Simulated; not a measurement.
**Pt: normal modes and further scans**

This session takes Pt and sets out to compute the harmonic modes and trace the energy along mode 4.

Program: an electronic-structure code. Level of theory: DFT PBEsol, scalar-relativistic, plane waves, PAW. These are calculated values, not measurements.

3 further runs of the same task are left out: 3 set aside as unsound or not needed. Runs told in other sessions of the task aren't counted.

## 1. Starting point

It takes space group Im-3m (No. 229, cubic). Conventional cell: a = 3.121 Å, b = 3.121 Å, c = 3.121 Å, α = 90.00°, β = 90.00°, γ = 90.00°. Around Pt (site symmetry m-3m) lie 8 Pt at 2.70 Å.

Structure file:

```xyz
2
Lattice="0.0000 -3.1209 0.0000 -3.1209 0.0000 0.0000 0.0000 0.0000 -3.1209" Properties=species:S:1:pos:R:3 pbc="T T T"
Pt   -1.5605   -1.5605   -1.5605
Pt    0.0000    0.0000    0.0000
```

It goes back to an entry of the Materials Project, which need not be the stable form.

It is built from the cell relaxed beforehand with the same method (15.20 Å³/atom).

## 2. The undisturbed cell

Input file input.yaml:

```yaml
crystal:
  lattice:
    - [0.0, -3.1209412024, 0.0]
    - [-3.1209412024, 0.0, 0.0]
    - [0.0, 0.0, -3.1209412024]
  atoms:
    - { symbol: Pt, position: [0.5, 0.5, 0.5] }
    - { symbol: Pt, position: [0.0, 0.0, 0.0] }
basis:
  ecutwfc: 420
kpoints:
  mp_grid: { grid: [20, 20, 20] }
hamiltonian:
  xc: pbesol
scf:
  occupations: { method: gaussian, width: 0.15 }
output:
  forces: true
  stress: true
  eigenvalues: true
```

Launch:

```bash
dft run input.yaml --threads 2 --pin off --max-ram 5120MiB --backend cpu --events-out ev --progress --plain --runs-dir out
```

Log (excerpt; [...] marks lines left out):

```text
Warning: RAYON_NUM_THREADS=2 ignored (pool sized by the plan → 2); use --threads N
[...]
Pseudopotentials: kind: paw
Pseudopotential: Pt, paw, valence charge 18, recommended cutoff 420 eV (normal), Pt.paw
Functional definition: PBEsol
[...]
Crystal: 2 atoms, lattice volume = 30.399 Å³
Basis set: ecut = 420 eV, 619 PW (Γ), exchange–correlation on 48×48×48 points (8 copies of the dense FFT grid, shifted against one another)
Bands: 22, of which v1, the nominal top of the filled ones, is band 18 counted from 1 (17 counted from 0)
Symmetry: 96 space group operations
Space group: Im-3m (ITA 229), of the structure as read, at distance tolerance 3.1e-5 Å
k-points: 286 of 8000
[...]
SCF iter   1: F=—  HF=-24767.426453 eV  |F-HF|=—  |Δ(HF+E_count)|=         —  Δρ=5.27e-3  dr2=5.50e-3  ethr=1.77e-3  ⟨swp⟩=4.9  Hψ=23845  notcnv=0
[...]
SCF iter   6: F=-24767.427183 eV  HF=-24767.427183 eV  |F-HF|=1.46e-11  |Δ(HF+E_count)|=  6.08e-10  Δρ=6.24e-7  dr2=2.70e-11  ethr=1.92e-11  ⟨swp⟩=2.0  Hψ=20360  notcnv=0
[...]
SCF converged after 6 iterations
Free energy (F): -24767.427183 eV
[...]
E sigma→0 (E₀):  -24767.416317 eV
Entropy (-TS):   -0.021733 eV (-10.867 meV/atom)
Fermi energy:    22.768583 eV
[...]
--- Forces (eV/Å), atoms counted from 1 ---
  atom   1  Pt    -0.00000000    -0.00000000    -0.00000000
  atom   2  Pt    -0.00000000     0.00000000     0.00000000
[...]
--- Stress (GPa, compression-positive) ---
        0.169686       0.000000       0.000000
        0.000000       0.169686       0.000000
        0.000000       0.000000       0.169686
  P = ⅓ Tr σ = 0.1697 GPa (1.697 kbar)
--- Band table (eV; the first three rows and the last of 286) ---
  k-point 0: bands = ["-75.4806", "-75.4163", "-29.7876", "-29.7876", "-29.7876", "-29.4345", "-29.4345", "-29.4345", "12.7829", "16.2731", "16.2731", "19.0487", "19.0487", "19.0487", "21.7131", "21.7131", "23.3415", "23.3415", "23.3415", "30.4616", "30.4616", "30.4616"]
[...]
```

It took 6 s on 2 threads of Intel Xeon Platinum 8259CL at 2.50GHz (Skylake/Cascade Lake), shared host; peak memory 0.48 GiB.

The cell is repeated 2 times, 2 atoms in all. The reference gives a free energy of -24767.4272 eV, pressure 0.17 GPa, largest force 0.000 eV/Å and gap on the mesh none (metal).

## 3. Zone-centre phonons by finite displacements

input.yaml, as its differences from that of step 2:

```diff
@@ -17,4 +17,8 @@
 output:
-  forces: true
-  stress: true
   eigenvalues: true
+phonons:
+  method: fd
+  supercell: [1, 1, 1]
+  amplitude: 0.02
+  eigenvectors: true
+  dielectric: false
```

Launch:

```bash
dft run input.yaml --threads 2 --pin off --max-ram 5120MiB --backend cpu --events-out ev --progress --plain --runs-dir out
```

Log (excerpt; [...] marks lines left out):

```text
Warning: RAYON_NUM_THREADS=2 ignored (pool sized by the plan → 2); use --threads N
[...]
Pseudopotentials: kind: paw
Pseudopotential: Pt, paw, valence charge 18, recommended cutoff 420 eV (normal), Pt.paw
Functional definition: PBEsol
[...]
Crystal: 2 atoms, lattice volume = 30.399 Å³
Basis set: ecut = 420 eV, 619 PW (Γ), exchange–correlation on 48×48×48 points (8 copies of the dense FFT grid, shifted against one another)
Bands: 22, of which v1, the nominal top of the filled ones, is band 18 counted from 1 (17 counted from 0)
Symmetry: 96 space group operations
k-points: 286 of 8000
[...]
SCF iter   1: F=—  HF=-24767.426453 eV  |F-HF|=—  |Δ(HF+E_count)|=         —  Δρ=5.27e-3  dr2=5.50e-3  ethr=1.77e-3  ⟨swp⟩=4.9  Hψ=23845  notcnv=0
[...]
Symmetry: 8 space group operations
[...]
E sigma→0 (E₀):  -24767.416317 eV
Entropy (-TS):   -0.021733 eV (-10.867 meV/atom)
Fermi energy:    22.768583 eV
[...]
--- Forces (eV/Å), atoms counted from 1 ---
  atom   1  Pt    -0.00000000     0.00000000     0.00000000
  atom   2  Pt    -0.00000000    -0.00000000    -0.00000000
[...]
--- Band table (eV; the first three rows and the last of 286) ---
[... band rows left out ...]
[...]
--- Phonons: 1 displaced member + reference (amplitude 0.02 Å, Σ member SCF iterations 7) ---
  symmetry images taken by strict's conditions (phonons.symmetry_images: auto; settled by no image being taken that strict refuses)
  ASR residual: 2.378e-5 → 0.000e0 eV/Å²; symmetrization residual: 5.329e-15 eV/Å²
  largest component of a force at the reference: 4.6e-29 eV/Å
  ASR residual per site (eV/Å²): 2.38e-5 2.38e-5
  Γ frequencies (cm⁻¹): 0.00 0.00 0.00 148.74 148.74 148.74
  density of states and harmonic sums: on the 20×20×20 q-mesh, interpolated from the force constants of a 1×1×1 supercell (no non-analytic term)
  largest difference from the sums on the solved wave vectors: F 6.01e-1 eV, S 8.59e-4 and C_V 2.58e-4 eV/K
[...]
```

Run time: 24 s. Hardware: 2 threads of Intel Xeon Platinum 8259CL at 2.50GHz (Skylake/Cascade Lake), shared host; peak memory 0.83 GiB.

The modes, lowest first (cm⁻¹, without the LO–TO term): 1: 0, 2: 0, 3: 0, 4: 149, 5: 149, 6: 149. The cell doubles the primitive one, so its zone centre also holds the primitive cell's point q = (1/2, 1/2, 1/2). Three modes near zero are the rigid translations.

## 4. Next: a frozen normal mode

Mode 4 of the phonon run on this cell, counted from the lowest, is frozen in: each atom moves by x times its row below, so x is the largest displacement.

```
atom      ux      uy      uz
 Pt1   0.577   0.577   0.577
 Pt2  -0.577  -0.577  -0.577
```

## 5. Point x = -0.200 Å

Input file input.yaml:

```yaml
crystal:
  lattice:
    - [0.0, -3.1209412024, 0.0]
    - [-3.1209412024, 0.0, 0.0]
    - [0.0, 0.0, -3.1209412024]
  atoms:
    - { symbol: Pt, position: [0.5369984714, 0.5369984714, 0.5369984714] }
    - { symbol: Pt, position: [-0.0369984714, -0.0369984714, -0.0369984714] }
basis:
  ecutwfc: 420
kpoints:
  mp_grid: { grid: [20, 20, 20] }
hamiltonian:
  xc: pbesol
scf:
  occupations: { method: gaussian, width: 0.15 }
output:
  forces: true
  stress: true
  eigenvalues: true
  write_density: true
  write_potential: true
  elf: true
  volumetric_format: npy
```

Launch:

```bash
dft run input.yaml --threads 2 --pin off --max-ram 5120MiB --backend cpu --events-out ev --progress --plain --runs-dir out
```

Log (excerpt; [...] marks lines left out):

```text
Warning: RAYON_NUM_THREADS=2 ignored (pool sized by the plan → 2); use --threads N
[...]
Pseudopotentials: kind: paw
Pseudopotential: Pt, paw, valence charge 18, recommended cutoff 420 eV (normal), Pt.paw
Functional definition: PBEsol
[...]
Crystal: 2 atoms, lattice volume = 30.399 Å³
Basis set: ecut = 420 eV, 619 PW (Γ), exchange–correlation on 48×48×48 points (8 copies of the dense FFT grid, shifted against one another)
Bands: 22, of which v1, the nominal top of the filled ones, is band 18 counted from 1 (17 counted from 0)
Symmetry: 12 space group operations
Space group: R-3m (ITA 166), of the structure as read, at distance tolerance 3.1e-5 Å
k-points: 781 of 8000
[...]
SCF iter   1: F=—  HF=-24766.544306 eV  |F-HF|=—  |Δ(HF+E_count)|=         —  Δρ=9.09e-3  dr2=1.35e-2  ethr=1.77e-3  ⟨swp⟩=5.0  Hψ=65562  notcnv=0
[...]
SCF iter   6: F=-24766.542623 eV  HF=-24766.542623 eV  |F-HF|=5.95e-9  |Δ(HF+E_count)|=   2.17e-8  Δρ=6.80e-6  dr2=1.24e-8  ethr=2.78e-10  ⟨swp⟩=8.1  Hψ=109676  notcnv=0
[...]
SCF converged after 6 iterations
Free energy (F): -24766.542623 eV
[...]
E sigma→0 (E₀):  -24766.532546 eV
Entropy (-TS):   -0.020153 eV (-10.076 meV/atom)
Fermi energy:    23.060420 eV
[...]
--- Forces (eV/Å), atoms counted from 1 ---
  atom   1  Pt     3.21254029     3.21254029     3.21254029
  atom   2  Pt    -3.21254029    -3.21254029    -3.21254029
[...]
--- Stress (GPa, compression-positive) ---
       20.564593      13.638785      13.638785
       13.638785      20.564593      13.638785
       13.638785      13.638785      20.564593
  P = ⅓ Tr σ = 20.5646 GPa (205.646 kbar)
--- Band table (eV; the first three rows and the last of 781) ---
  k-point 0: bands = ["-75.5630", "-75.4415", "-30.2446", "-29.7822", "-29.7822", "-29.4626", "-29.4626", "-29.4174", "12.8058", "16.0807", "16.0807", "18.0193", "19.3324", "19.3324", "21.4338", "21.4338", "22.6298", "22.6298", "23.9565", "30.9026", "31.3438", "31.3438"]
[...]
```

It took 20 s on 2 threads of Intel Xeon Platinum 8259CL at 2.50GHz (Skylake/Cascade Lake), shared host; peak memory 0.68 GiB.

The maps below are laid out on this run's own conventional cell (a, b, c = 4.414, 4.414, 5.406 Å).

Density in a lattice plane of the grid's cell (edges 4.41 and 5.41 Å, at 0.000 of the third edge), which holds Pt.

Ten even steps from ' ' (0.17 e/Å³) to '@' (11.52 e/Å³):
```
**++--..                          ..--++
::::..                              ..::
                                        
                                        
                                        
                                        
                                        
::::..                              ..::
**++--..                          ..--++
@@%%**--..                      ..--**%%
@@@@**--..                      ..--**@@
%%##++::                          ::++##
==--::..                          ..::--
....                                  ..
                                        
....                                  ..
==--::..                          ..::--
%%##++::                          ::++##
@@@@**--..                      ..--**@@
@@%%**--..                      ..--**%%
```
Columns run along the first of these edges and rows up along the second, over one cell in 20 and 20 even steps from the bottom left corner. Atoms in the plane (fractional): Pt at (0.00, 0.46), Pt at (0.00, 0.04).

ELF in the same plane.

Ten even steps from '0' (0.19) to '9' (0.68):
```
99863100000000013689
55431000000000001345
11110000111110000111
00000001122211000000
00000001222221000000
00000001122211000000
11110000111110000111
55431000000000001345
99863100000000013689
99973100000000013799
99973110000000113799
99963111000001113699
77642100000000012467
33321000011100001233
33211000111110001123
33321000011100001233
77642100000000012467
99963111000001113699
99973110000000113799
99973100000000013799
```
Columns run along the first of these edges and rows up along the second, over one cell in 20 and 20 even steps from the bottom left corner. Atoms in the plane (fractional): Pt at (0.00, 0.46), Pt at (0.00, 0.04).

Both are smooth fields of the valence electrons: close to the nuclei they are not physical.

## 6. Point x = 0.150 Å

Input file input.yaml:

```yaml
crystal:
  lattice:
    - [0.0, -3.1209412024, 0.0]
    - [-3.1209412024, 0.0, 0.0]
    - [0.0, 0.0, -3.1209412024]
  atoms:
    - { symbol: Pt, position: [0.4722511464, 0.4722511464, 0.4722511464] }
    - { symbol: Pt, position: [0.0277488536, 0.0277488536, 0.0277488536] }
basis:
  ecutwfc: 420
kpoints:
  mp_grid: { grid: [20, 20, 20] }
hamiltonian:
  xc: pbesol
scf:
  occupations: { method: gaussian, width: 0.15 }
output:
  forces: true
  stress: true
  eigenvalues: true
```

Launch:

```bash
dft run input.yaml --threads 2 --pin off --max-ram 5120MiB --backend cpu --events-out ev --progress --plain --runs-dir out
```

Log (excerpt; [...] marks lines left out):

```text
Warning: RAYON_NUM_THREADS=2 ignored (pool sized by the plan → 2); use --threads N
[...]
Pseudopotentials: kind: paw
Pseudopotential: Pt, paw, valence charge 18, recommended cutoff 420 eV (normal), Pt.paw
Functional definition: PBEsol
[...]
Crystal: 2 atoms, lattice volume = 30.399 Å³
Basis set: ecut = 420 eV, 619 PW (Γ), exchange–correlation on 48×48×48 points (8 copies of the dense FFT grid, shifted against one another)
Bands: 22, of which v1, the nominal top of the filled ones, is band 18 counted from 1 (17 counted from 0)
Symmetry: 12 space group operations
Space group: R-3m (ITA 166), of the structure as read, at distance tolerance 3.1e-5 Å
k-points: 781 of 8000
[...]
SCF iter   1: F=—  HF=-24766.986988 eV  |F-HF|=—  |Δ(HF+E_count)|=         —  Δρ=7.96e-3  dr2=1.18e-2  ethr=1.77e-3  ⟨swp⟩=5.0  Hψ=65619  notcnv=0
[...]
SCF iter   6: F=-24766.986050 eV  HF=-24766.986050 eV  |F-HF|=3.97e-9  |Δ(HF+E_count)|=   1.88e-8  Δρ=4.44e-6  dr2=6.03e-9  ethr=2.78e-10  ⟨swp⟩=4.0  Hψ=56643  notcnv=0
[...]
SCF converged after 6 iterations
Free energy (F): -24766.986050 eV
[...]
E sigma→0 (E₀):  -24766.975928 eV
Entropy (-TS):   -0.020243 eV (-10.121 meV/atom)
Fermi energy:    22.935741 eV
[...]
--- Forces (eV/Å), atoms counted from 1 ---
  atom   1  Pt    -1.98627747    -1.98627747    -1.98627747
  atom   2  Pt     1.98627747     1.98627747     1.98627747
[...]
--- Stress (GPa, compression-positive) ---
       10.911630       7.068824       7.068824
        7.068824      10.911630       7.068824
        7.068824       7.068824      10.911630
  P = ⅓ Tr σ = 10.9116 GPa (109.116 kbar)
--- Band table (eV; the first three rows and the last of 781) ---
  k-point 0: bands = ["-75.5343", "-75.4421", "-30.0314", "-29.7983", "-29.7983", "-29.4592", "-29.4592", "-29.4371", "12.7930", "16.1725", "16.1725", "18.4496", "19.2321", "19.2321", "21.5083", "21.5083", "22.9053", "22.9053", "23.6877", "30.7105", "30.9687", "30.9687"]
[...]
```

Wall time 13 s (2 threads of Intel Xeon Platinum 8259CL at 2.50GHz (Skylake/Cascade Lake), shared host); peak memory 0.7 GiB.

(Continued in part 2 of 2.)
